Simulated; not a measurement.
# PtTe (TePt-type): the equilibrium volume, part 4 of 4

Aim: the volume at which the pressure of PtTe (TePt-type) vanishes.

DFT r²SCAN, scalar-relativistic, plane waves, PAW (the target; the first runs use scalar-relativistic PBE). Earlier steps stand in the parts before.

## 5. Stepping to 23.668 Å³/atom, shape and atoms relaxed

The COD entry's cell or inner coordinates are ideal or old and differ from later refinements, so a difference from it is no clean test against experiment.

File input.yaml:

```yaml
crystal:
  lattice:
    - [1.981849062, 1.1442210895, 6.9581193325]
    - [-1.981849062, 1.1442210895, 6.9581193325]
    - [0.0, -2.2884421788, 6.9581193325]
  atoms:
    - { symbol: Te, position: [0.5949118011, 0.5949118011, 0.5949118011] }
    - { symbol: Te, position: [0.4050881989, 0.4050881989, 0.4050881989] }
    - { symbol: Pt, position: [0.8690640739, 0.8690640739, 0.8690640739], spin: 0.05 }
    - { symbol: Pt, position: [0.1309359261, 0.1309359261, 0.1309359261], spin: 0.05 }
basis:
  ecutwfc: 500
  ecutrho_ratio: 4
kpoints:
  mp_grid: { grid: [10, 10, 10] }
hamiltonian:
  xc: r2scan
scf:
  occupations: { method: gaussian, width: 0.05 }
output:
  forces: true
  stress: true
  eigenvalues: true
  populations: true
magnetization:
  spin_polarized: true
relax:
  f_tol: 0.01
  max_steps: 40
  cell: { stress_tol: 0.1, fix: [volume] }
```

On the command line:

```console
dft run input.yaml --threads 4 --pin off --max-ram 7168MiB --backend cpu --events-out ev --progress --plain --runs-dir out
```

Output:

```text
Warning: RAYON_NUM_THREADS=4 ignored (pool sized by the plan → 4); use --threads N
basis.fft_grid_basis auto: the FFT boxes are laid along the combinations [[1, 0, -1], [0, 1, -1], [0, 0, 1]] of the cell's own vectors, 3.964, 3.964 and 7.325 Å long. The dense box has 30×30×54 points. Along the cell's own vectors, as sized, it would have 54×54×54, 3.24 times as many. Of the 12 symmetry operations that the crystal satisfies within crystal.symmetry.tolerance (time reversal apart; of a slab, those that keep its plane) the dense box along the cell's own vectors carries 12, and the one as laid loses 8 of those. basis.fft_grid_basis: typed keeps the cell's own vectors: state it where this run's energies or levels are differenced outside the engine with another run's, or held beside a run that keeps those vectors.
Engine: dft, aarch64-unknown-linux-gnu
Pseudopotentials: kind: paw
Pseudopotential: Te, paw, valence charge 16, recommended cutoff 500 eV (meta_gga), Te.paw
Pseudopotential: Pt, paw, valence charge 18, recommended cutoff 500 eV (meta_gga), Pt.paw
Functional definition: r2SCAN
  parameter k0 = 0.174
  parameter k1 = 0.065
  parameter a1 = 4.9479
  exchange = r2scan_x(k0 = k0, k1 = k1, a1 = a1)
  correlation = r2scan_c
Crystal: 4 atoms, lattice volume = 94.672 Å³
Basis set: ecut = 500 eV, 2419 PW (Γ), FFT grids on a1−a3, a2−a3, a3, exchange–correlation on 120×120×216 points (64 copies of the dense FFT grid, shifted against one another)
Bands: 41, of which v1, the nominal top of the filled ones, is band 34 counted from 1 (33 counted from 0)
Symmetry: 12 space group operations
Space group: R-3m (ITA 166), of the structure as read, at distance tolerance 4.6e-5 Å
Magnetic group: BNS 166.97 (UNI 1327), of the structure as read, at distance tolerance 4.6e-5 Å
k-points: 116 of 1000
Non-local potential: Te, projectors of the file, l = 0: 2, l = 1: 2, l = 2: 2, l = 3: 2
Non-local potential: Pt, projectors of the file, l = 0: 3, l = 1: 2, l = 2: 2, l = 3: 1
PAW form: soft (Blöchl's): semilocal exchange-correlation on the pseudo side does not see the compensation charge
PAW frozen core: Te, regenerated for the run's functional (the file was generated under x = pbe(κ = 0.804, μ = 0.2195149727645171), c = pbe(β = 0.06672455060314922))
PAW frozen core: Pt, regenerated for the run's functional (the file was generated under x = pbe(κ = 0.804, μ = 0.2195149727645171), c = pbe(β = 0.06672455060314922))
PAW one-centre angular grid: Te, 590 points (default); XC on 160 Gauss nodes
PAW one-centre angular grid: Pt, 590 points (default); XC on 160 Gauss nodes
Initial density: superposition of atomic densities (chi_scale 0.1, normalization cell)
Starting moments: Σ|m| = 0.1 μB on 2 of 4 sites
Initial wavefunctions: pseudopotential atomic-orbital guess
Functional: x = r2scan, c = r2scan; τ floored in thin density (d = 2e-4 eV/Å³)
iter 1 solved again at ethr=1.58e-3 eV; its pass at ethr=3.10e-3 eV (dr2=1.07e0 eV) is discarded
SCF iter   1: F=—  HF=-39064.842288 eV  |F-HF|=—  |Δ(HF+E_count)|=         —  Δρ=2.33e-2 (↑2.33e-2 ↓2.26e-2)  dr2=1.29e0  dr2_τ=1.65e-2  dr2_m=7.28e-4  M=0.029 μB ∫|m|=0.036 μB  β_m=0.42  ethr=1.58e-3  ⟨swp⟩=2.0  Hψ=53601  notcnv=0
Mixer restart at iter 1: flushing history
preconditioner: auto → Kerker (q_TF=auto, 2.582 Å⁻¹)  [metal: Δε(μ)=0.004 eV  Ē_g=9.106 eV  σ=0.050 eV  W_gap=0.04  n_scr=28 (ndim 8)  ℏωp=21.6 eV  f_vac=0.020  D(μ)=2.36/eV (n_scr^D=16)]
spin=Collinear: Kerker preconditioning applied to the charge; magnetization (m = ρ↑ − ρ↓) channel mixes plain (no charge-response kernel on spin).
SCF iter   2: F=—  HF=-39064.607237 eV  |F-HF|=—  |Δ(HF+E_count)|=   2.35e-1  Δρ=1.53e-2 (↑1.53e-2 ↓1.50e-2)  dr2=5.63e-1  dr2_τ=1.27e-2  dr2_m=3.43e-4  M=0.019 μB ∫|m|=0.026 μB  β_m=0.40  ethr=1.58e-3  ⟨swp⟩=2.0  Hψ=14315  notcnv=0  κ⁻¹=1.0e0(r=1)
SCF iter   3: F=—  HF=-39064.690973 eV  |F-HF|=—  |Δ(HF+E_count)|=   8.37e-2  Δρ=1.00e-2 (↑1.00e-2 ↓9.85e-3)  dr2=3.03e-1  dr2_τ=2.83e-3  dr2_m=1.10e-4  M=0.012 μB ∫|m|=0.019 μB  β_m=0.30  ethr=8.28e-4  ⟨swp⟩=2.0  Hψ=11447  notcnv=0  defer=133  κ⁻¹=1.0e-1(r=2)
SCF iter   4: F=—  HF=-39064.753330 eV  |F-HF|=—  |Δ(HF+E_count)|=   6.24e-2  Δρ=2.40e-3 (↑2.40e-3 ↓2.35e-3)  dr2=7.45e-2  dr2_τ=2.13e-4  dr2_m=7.59e-6  M=-0.000 μB ∫|m|=0.005 μB  β_m=0.34  ethr=4.46e-4  ⟨swp⟩=2.1  Hψ=13980  notcnv=0  defer=212  κ⁻¹=1.8e-2(r=3)
SCF iter   5: F=—  HF=-39064.747438 eV  |F-HF|=—  |Δ(HF+E_count)|=         —  Δρ=1.98e-3 (↑1.98e-3 ↓1.96e-3)  dr2=2.73e-2  dr2_τ=2.83e-4  dr2_m=1.39e-5  M=-0.002 μB ∫|m|=0.003 μB  β_m=0.35  ethr=1.10e-4  ⟨swp⟩=2.0  Hψ=11643  notcnv=0  defer=509
Mixer restart at iter 5: flushing history
SCF iter   6: F=—  HF=-39064.746906 eV  |F-HF|=—  |Δ(HF+E_count)|=   5.31e-4  Δρ=1.44e-3 (↑1.44e-3 ↓1.44e-3)  dr2=1.73e-2  dr2_τ=6.69e-5  dr2_m=6.55e-6  M=-0.002 μB ∫|m|=0.002 μB  β_m=0.30  ethr=4.02e-5  ⟨swp⟩=1.0  Hψ=9624  notcnv=0  defer=509  κ⁻¹=1.0e0(r=1)
SCF iter   7: F=—  HF=-39064.747283 eV  |F-HF|=—  |Δ(HF+E_count)|=   3.77e-4  Δρ=5.97e-4 (↑5.97e-4 ↓5.86e-4)  dr2=4.28e-3  dr2_τ=6.38e-6  dr2_m=1.12e-7  M=-0.000 μB ∫|m|=0.000 μB  β_m=0.33  ethr=2.55e-5  ⟨swp⟩=2.1  Hψ=10821  notcnv=0  defer=548  κ⁻¹=3.6e-2(r=2)
SCF iter   8: F=—  HF=-39064.747513 eV  |F-HF|=—  |Δ(HF+E_count)|=   2.30e-4  Δρ=5.25e-4 (↑5.25e-4 ↓5.06e-4)  dr2=2.19e-3  dr2_τ=5.34e-6  dr2_m=5.66e-7  M=0.000 μB ∫|m|=0.000 μB  β_m=0.36  ethr=6.29e-6  ⟨swp⟩=1.0  Hψ=9592  notcnv=0  defer=550  κ⁻¹=1.7e-2(r=3)
SCF iter   9: F=—  HF=-39064.747301 eV  |F-HF|=—  |Δ(HF+E_count)|=   2.13e-4  Δρ=3.19e-4 (↑3.10e-4 ↓3.19e-4)  dr2=1.50e-4  dr2_τ=4.35e-6  dr2_m=2.31e-7  M=0.000 μB ∫|m|=0.000 μB  β_m=0.35  ethr=3.22e-6  ⟨swp⟩=2.0  Hψ=12725  notcnv=0  defer=557  κ⁻¹=2.3e-4(r=4)
SCF iter  10: F=—  HF=-39064.747419 eV  |F-HF|=—  |Δ(HF+E_count)|=   1.18e-4  Δρ=1.41e-4 (↑1.36e-4 ↓1.41e-4)  dr2=3.46e-5  dr2_τ=5.72e-7  dr2_m=3.75e-8  M=0.000 μB ∫|m|=0.000 μB  β_m=0.39  ethr=2.21e-7  ⟨swp⟩=2.4  Hψ=16241  notcnv=0  defer=559  κ⁻¹=1.1e-4(r=5)
SCF iter  11: F=—  HF=-39064.747443 eV  |F-HF|=—  |Δ(HF+E_count)|=   2.48e-5  Δρ=6.40e-5 (↑6.29e-5 ↓6.40e-5)  dr2=1.08e-5  dr2_τ=1.15e-7  dr2_m=2.20e-9  M=0.000 μB ∫|m|=0.000 μB  β_m=0.30  ethr=5.09e-8  ⟨swp⟩=2.5  Hψ=14518  notcnv=0  defer=561  κ⁻¹=7.9e-5(r=6)
SCF iter  12: F=—  HF=-39064.747446 eV  |F-HF|=—  |Δ(HF+E_count)|=   2.22e-6  Δρ=3.05e-5 (↑3.05e-5 ↓3.05e-5)  dr2=3.17e-6  dr2_τ=3.80e-8  dr2_m=5.26e-10  M=0.000 μB ∫|m|=0.000 μB  β_m=0.34  ethr=1.59e-8  ⟨swp⟩=2.4  Hψ=12753  notcnv=0  defer=561  κ⁻¹=3.7e-5(r=7)
SCF iter  13: F=—  HF=-39064.747448 eV  |F-HF|=—  |Δ(HF+E_count)|=   2.03e-6  Δρ=1.34e-5 (↑1.29e-5 ↓1.34e-5)  dr2=6.85e-7  dr2_τ=3.53e-9  dr2_m=5.09e-10  M=-0.000 μB ∫|m|=0.000 μB  β_m=0.77  ethr=4.66e-9  ⟨swp⟩=2.0  Hψ=16890  notcnv=0  defer=561  κ⁻¹=2.8e-6(r=8)
SCF iter  14: F=—  HF=-39064.747447 eV  |F-HF|=—  |Δ(HF+E_count)|=   2.25e-7  Δρ=6.23e-6 (↑6.19e-6 ↓6.23e-6)  dr2=1.84e-7  dr2_τ=1.15e-9  dr2_m=1.53e-11  M=-0.000 μB ∫|m|=0.000 μB  β_m=0.31  ethr=1.01e-9  ⟨swp⟩=2.0  Hψ=15513  notcnv=0  defer=561  κ⁻¹=1.3e-6(r=8)
SCF iter  15: F=-39064.747447 eV  HF=-39064.747447 eV  |F-HF|=5.50e-8  |Δ(HF+E_count)|=   4.20e-8  Δρ=3.90e-6 (↑3.90e-6 ↓3.81e-6)  dr2=4.41e-8  dr2_τ=3.36e-10  dr2_m=5.15e-11  M=-0.000 μB ∫|m|=0.000 μB  ethr=1.47e-10  ⟨swp⟩=8.1  Hψ=40502  notcnv=0
WARN: the starting moments were not kept: the SCF closed with an absolute magnetisation of 1.0e-5 μB, where they sum to 0.1 μB in size (2 sites). That is at most 0.1 of that sum. Measured as dr2_m measures the in/out step, that magnetisation stands 5.2e-12 eV from none, at or under the dr2_threshold of 1.0e-7 eV: it is no larger than a step whose dr2_m would equal this threshold. The system may hold no moment; this SCF shows only that its start led to no more than that. To try another start: raise the starting moments (crystal.atoms[].spin, magnetization.per_species, magnetization.initial_magnetization, or on a non-collinear deck that types none of these the spinor_matrix: blocks that start its atoms; where the total moment is fixed, keep their sum and leave initial_magnetization as it is; typed ones take the place of any that the run laid by itself, positive ones on a crystal's lanthanoids without a Hubbard term where scf.initial_density.shell_occupations: [] is typed) or, if the notice of its spin-set hold's release reads "site moments contracting" or "site moments show no strong build", lengthen the hold (scf.mixing.spin_hold: { on: { confirm: 4 } }). Each may lead to a state that holds a moment. A second SCF, from the converged charge density, with the starting moments and any scf.initial_density.shell_occupations laid on it anew, would have followed, and was not run: the deck does not ask for one (magnetization.retry_lost_moments is false, the default). To let it run, set magnetization.retry_lost_moments: true and run the deck again, where that key's refused combinations let it; where memory then withholds it, that run's warning says so.
SCF 1 converged in 15 iterations: F = -39064.747447 eV  dr2 = 4.41e-8
relax step   1: F+E_penalty+E_count = -39064.74744730 eV  Δ(F+E_penalty+E_count) = +0.000e0 eV  max|allowed force component| = 1.275e-1 eV/Å  Δτ_max = 0.0000 Å  P = +0.704 GPa  Ω = 94.672 Å³  fix = [volume]  reactions: volume +0.704 GPa  (15 SCF iters, dr2 threshold 1.00e-7 eV, accepted)
[... 22 lines left out ...]
relax step   2: F+E_penalty+E_count = -39064.73045374 eV  Δ(F+E_penalty+E_count) = +1.699e-2 eV  max|allowed force component| = 3.725e-1 eV/Å  Δτ_max = 0.0621 Å  P = -1.925 GPa  Ω = 94.672 Å³  energy of the carried Pulay correction = -1.496e-17 eV  fix = [volume]  (11 SCF iters, dr2 threshold 4.00e-7 eV, rejected (line search))
[... 22 lines left out ...]
relax step   3: F+E_penalty+E_count = -39064.74983790 eV  Δ(F+E_penalty+E_count) = -2.391e-3 eV  max|allowed force component| = 1.750e-2 eV/Å  Δτ_max = 0.0150 Å  P = -0.073 GPa  Ω = 94.672 Å³  energy of the carried Pulay correction = -1.122e-17 eV  fix = [volume]  reactions: volume -0.073 GPa  (15 SCF iters, accepted)
[... 12 lines left out ...]
relax step   4: F+E_penalty+E_count = -39064.74987394 eV  Δ(F+E_penalty+E_count) = -3.604e-5 eV  max|allowed force component| = 8.712e-3 eV/Å  Δτ_max = 0.0005 Å  P = -0.097 GPa  Ω = 94.672 Å³  fix = [volume]  reactions: volume -0.097 GPa  (7 SCF iters, dr2 threshold 1.91e-8 eV, accepted)
[... 18 lines left out ...]
relax step   5: F+E_penalty+E_count = -39064.74988451 eV  Δ(F+E_penalty+E_count) = -1.058e-5 eV  max|allowed force component| = 8.688e-3 eV/Å  Δτ_max = 0.0000 Å  P = -0.097 GPa  Ω = 94.672 Å³  fix = [volume]  reactions: volume -0.097 GPa  stress off target by 1.32e-2 GPa on what of the cell is left free  SCF on the basis re-selected at this cell (its energy is not comparable with the rows above)  (12 SCF iters)
basis re-selected at this cell: Δ(F+E_penalty+E_count) = -1.058e-5 eV, ΔP = -0.000 GPa vs the last step (what re-selecting the basis moved, of the pressure what is left beyond the Pulay correction that the steps carried, after the strain that the cell walked since its last selection, with what the two solves' SCF thresholds leave and, on support functions, any second-order correction that the steps lacked; it is no measure of the basis error at this ecutwfc). This SCF's stress stands 1.32e-2 GPa from its target on what of the cell is left free (relax.cell.stress_tol is 1.00e-1 GPa) and its largest allowed force component is 8.69e-3 eV/Å (relax.f_tol is 1.00e-2 eV/Å): within both
SCF converged after 12 iterations
Stability not checked: this state was not tested for a lower state beside it, because the mixer in use, unlike msr1, does not test its closes by its own steps (another_mixer; see scf.mixing.algorithm and scf.lower_state_search)
Magnetization: 0.0000 μB (34.0000 up, 34.0000 down)
Absolute magnetization: 0.0000 μB (∫|ρ↑−ρ↓|, with the PAW one-centre terms)
Spin contamination: 0.0000 ħ² per cell (⟨S²⟩ above its minimum at these occupations)
Per-site moments (μB) at R_I (Å): [(4.5143849714924556e-10, 1.075461001346085), (4.514384953719929e-10, 1.0754610013460866), (-2.0947626716221413e-9, 1.075461001346085), (-2.0947625810735905e-9, 1.0754610013460866)]
Free energy (F): -39064.749885 eV
Harris-Foulkes:  -39064.749885 eV  (|F-HF|=3.64e-11)
Internal energy: -39064.747657 eV  (E = F + TS)
E sigma→0 (E₀):  -39064.748771 eV
Entropy (-TS):   -0.002227 eV (-0.557 meV/atom)
Fermi energy:    13.566061 eV
--- Per-component energies (eV) ---
  E_band       = -1040.584703
  E_kinetic    = 1638.738636
  E_local      = -7463.879367  (includes V_loc(G=0)·N_el)
  E_nonlocal   = -217.623660
  E_hartree    = 3613.050445
  E_xc         = -731.478378
  E_vxc        = -900.372830  (∫ρ·V_xc dr)
  E_paw        = -28334.088282  (= ΣΔE_a)
  E_vpaw       = -1380.808093  (= ΣTr[D̂ρ^β])
  E_aug_tail   = 0.000232  (compensation charges beyond the density's cutoff)
  E_vtau       = 57.260052  (kinetic-family band-sum trace: ∫τ·v_τ [+ j·A + Jᵃ·Aᵃ] dr)
  E_ewald      = -7569.574006
  E_core_change = 0.106722  (= ΣΔE_core)
  E_smearing   = -0.002227  (= −TS)
  E_closure    = -0.000000  (closes the sum)
  Σ components = -39064.749885   (vs F -39064.749885, Δ=0.00e0)
--- Forces (eV/Å), atoms counted from 1 ---
  atom   1  Te     0.00000000     0.00000000     0.00215094
  atom   2  Te     0.00000000    -0.00000000    -0.00215094
  atom   3  Pt     0.00000000    -0.00000000    -0.00868755
  atom   4  Pt     0.00000000     0.00000000     0.00868755
  max |Σ_I F_I| component: 1.73e-18 eV/Å
--- Stress (GPa, compression-positive) ---
       -0.090756      -0.000000      -0.000000
       -0.000000      -0.090756      -0.000000
       -0.000000      -0.000000      -0.110565
  P = ⅓ Tr σ = -0.0974 GPa (-0.974 kbar)
--- Band table (eV; the first three rows and the last of 232) ---
  k-point 0 ↑: bands = ["-86.9104", "-86.8877", "-40.6509", "-40.6509", "-40.5193", "-40.5193", "-40.4860", "-40.3804", "-24.6768", "-24.6768", "-24.6751", "-24.6751", "-24.6409", "-24.6409", "-24.6390", "-24.6390", "-24.6269", "-24.6243", "0.0043", "1.3364", "6.7911", "7.9714", "7.9714", "8.6333", "8.6333", "8.9430", "10.4415", "10.4415", "11.4457", "11.4457", "11.7343", "14.1631", "14.4063", "14.4063", "14.9479", "16.4406", "16.4406", "18.6624", "19.9462", "20.3726", "20.3726"]
[... 3 lines left out ...]
--- Relaxed structure (4 steps of the walk, 3 accepted, 1 SCFs on fresh bases) ---
  F+E_penalty+E_count = -39064.74988451 eV   max|allowed force component| = 8.688e-3 eV/Å   (the final SCF, on the basis selected at the relaxed cell)
  cell:  # Å, volume = 94.6725 Å³
    - [1.9866206714450712, 1.1469759794696606, 6.924734443633086]
    - [-1.9866206714450712, 1.1469759794696606, 6.924734443633086]
    - [-8.058569723196393e-35, -2.2939519588398003, 6.9247344436495695]
  atoms:
    - { symbol: Te, position: [0.5956260144097371, 0.5956260144097371, 0.5956260144097372] }
    - { symbol: Te, position: [0.4043739855902627, 0.4043739855902627, 0.4043739855902627] }
    - { symbol: Pt, position: [0.8693172653400477, 0.8693172653400477, 0.8693172653400477] }
    - { symbol: Pt, position: [0.13068273465995228, 0.13068273465995228, 0.13068273465995228] }
--- Löwdin populations: 4 sites ---
  site symbol       q [e]    m [muB]
     0     Te     15.9116     0.0000
     1     Te     15.9116     0.0000
     2     Pt     17.8872    -0.0000
     3     Pt     17.8872    -0.0000
  spilling = 0.005917 (of n_electrons = 68.000000)
```

It took 3 min on 4 threads of Arm Neoverse V2, shared host; peak memory 1.2 GiB.

The steps of the relaxation:

| step | energy from step 1 (meV/atom) | largest force component (eV/Å) | pressure (GPa) | volume (Å³/atom) |
| --- | --- | --- | --- | --- |
| 1 | 0.0 | 0.127 | 0.70 | 23.668 |
| 2 | 4.2 | 0.373 | -1.93 | 23.668 |
| 3 | -0.6 | 0.018 | -0.07 | 23.668 |
| 4 | -0.6 | 0.009 | -0.10 | 23.668 |
| 5 | -0.6 | 0.009 | -0.10 | 23.668 |

Step 1 is the start. Step 2 was tried and not accepted. Step 5 repeats the geometry before it on a plane-wave basis chosen anew for the final cell, which leaves the energy as it was. The run keeps the 12 symmetry operations that it found, so it can't reach a distortion that breaks them.

Result: volume 23.668 Å³/atom, pressure -0.10 GPa, a metal on this mesh, no moment left.

## 6. Volume 23.614 Å³/atom, shape and atoms relaxed

File input.yaml:

```yaml
crystal:
  lattice:
    - [1.9851121327, 1.1461050242, 6.9194761524]
    - [-1.9851121327, 1.1461050242, 6.9194761524]
    - [0.0, -2.2922100484, 6.9194761524]
  atoms:
    - { symbol: Te, position: [0.5956260144, 0.5956260144, 0.5956260144] }
    - { symbol: Te, position: [0.4043739856, 0.4043739856, 0.4043739856] }
    - { symbol: Pt, position: [0.8693172653, 0.8693172653, 0.8693172653], spin: 0.05 }
    - { symbol: Pt, position: [0.1306827347, 0.1306827347, 0.1306827347], spin: 0.05 }
basis:
  ecutwfc: 500
  ecutrho_ratio: 4
kpoints:
  mp_grid: { grid: [10, 10, 10] }
hamiltonian:
  xc: r2scan
scf:
  occupations: { method: gaussian, width: 0.05 }
output:
  forces: true
  stress: true
  eigenvalues: true
  populations: true
magnetization:
  spin_polarized: true
relax:
  f_tol: 0.01
  max_steps: 40
  cell: { stress_tol: 0.1, fix: [volume] }
```

On the command line:

```console
dft run input.yaml --threads 4 --pin off --max-ram 7168MiB --backend cpu --events-out ev --progress --plain --runs-dir out
```

Output (excerpt; [...] marks lines left out):

```text
Warning: RAYON_NUM_THREADS=4 ignored (pool sized by the plan → 4); use --threads N
[...]
[... 4 set-up lines as earlier in the session ...]
[...]
Crystal: 4 atoms, lattice volume = 94.457 Å³
Basis set: ecut = 500 eV, 2431 PW (Γ), FFT grids on a1−a3, a2−a3, a3, exchange–correlation on 120×120×216 points (64 copies of the dense FFT grid, shifted against one another)
[...]
WARN: the starting moments were not kept: the SCF closed with an absolute magnetisation of 9.0e-6 μB, where they sum to 0.1 μB in size (2 sites). That is at most 0.1 of that sum. Measured as dr2_m measures the in/out step, that magnetisation stands 4.4e-12 eV from none, at or under the [...]
    - [-2.454368080483093e-19, -2.293309079692676, 6.912845647366137]
  atoms:
    - { symbol: Te, position: [0.5957823495927492, 0.5957823495927492, 0.5957823495927492] }
    - { symbol: Te, position: [0.4042176504072508, 0.4042176504072508, 0.4042176504072508] }
    - { symbol: Pt, position: [0.8693599822406296, 0.8693599822406296, 0.8693599822406296] }
    - { symbol: Pt, position: [0.13064001775937042, 0.13064001775937042, 0.13064001775937042] }
--- Löwdin populations: 4 sites ---
  site symbol       q [e]    m [muB]
     0     Te     15.9111    -0.0000
     1     Te     15.9111    -0.0000
     2     Pt     17.8875    -0.0000
     3     Pt     17.8875    -0.0000
  spilling = 0.005922 (of n_electrons = 68.000000)
```

It took 2.5 min on 4 threads of Arm Neoverse V2, shared host; peak memory 1.2 GiB.

Relaxation path:

| step | energy from step 1 (meV/atom) | largest force component (eV/Å) | pressure (GPa) | volume (Å³/atom) |
| --- | --- | --- | --- | --- |
| 1 | 0.0 | 0.030 | 0.18 | 23.614 |
| 2 | 0.2 | 0.084 | -0.41 | 23.614 |
| 3 | 0.0 | 0.005 | 0.01 | 23.614 |
| 4 | 0.0 | 0.005 | 0.01 | 23.614 |

Step 1 is the start. Step 2 was tried and not accepted. Step 4 repeats the geometry before it on a plane-wave basis chosen anew for the final cell, which leaves the energy as it was. The run keeps the 12 symmetry operations that it found, so it can't reach a distortion that breaks them.

Read off: volume 23.614 Å³/atom, pressure 0.01 GPa, no gap, no moment left.

## 7. The volume search in one table

```
step   level      mesh       relaxed  volume (Å³/atom)  pressure (GPa)
   2     PBE     6×6×6           all            24.028            0.03
   3  r²SCAN  10×10×10  shape, atoms            24.028           -0.77
   4  r²SCAN  10×10×10  shape, atoms            23.906           -0.51
   5  r²SCAN  10×10×10  shape, atoms            23.668           -0.10
   6  r²SCAN  10×10×10  shape, atoms            23.614            0.01
```

The cell before and after:

| cell as typed | before | after | change |
| --- | --- | --- | --- |
| a (Å) | 7.066 | 7.283 | +3.1 % |
| b (Å) | 7.066 | 7.283 | +3.1 % |
| c (Å) | 7.066 | 7.283 | +3.1 % |
| α (°) | 32.68 | 31.65 | -1.03° |
| β (°) | 32.68 | 31.65 | -1.03° |
| γ (°) | 32.68 | 31.65 | -1.03° |
| volume (Å³/atom) | 22.878 | 23.614 | +3.2 % |
| shortest distance (Å) | 2.601 | 2.607 | +0.2 % |
| space group | R-3m | R-3m | same |

## 8. Summary of results

This closing draws on all 4 parts. Changes of volume or cell count from the first structure of part 1.

```
         quantity                                                                        value
           volume                                                               23.614 Å³/atom
         pressure                                                                     0.01 GPa
conventional cell  a = 3.972 Å, b = 3.972 Å, c = 20.739 Å, α = 90.00°, β = 90.00°, γ = 120.00°
  gap on the mesh                                                                 none (metal)
```

What this shows: From the first run shown, the volume went from 22.88 to 23.61 Å³/atom (+3.2 %) in 5 runs, where the pressure is zero within 0.01 GPa. r²SCAN puts the volume about 2 % below the PBE estimate, which also had a coarser mesh. Spin–orbit coupling is left out, though the cell holds Pt; in elements this heavy it can shift levels and gaps by tenths of an eV. A run loses the moments it was seeded with; other starts can end magnetic. No dispersion term is included, so distances between weakly bound layers or units are the least certain numbers.
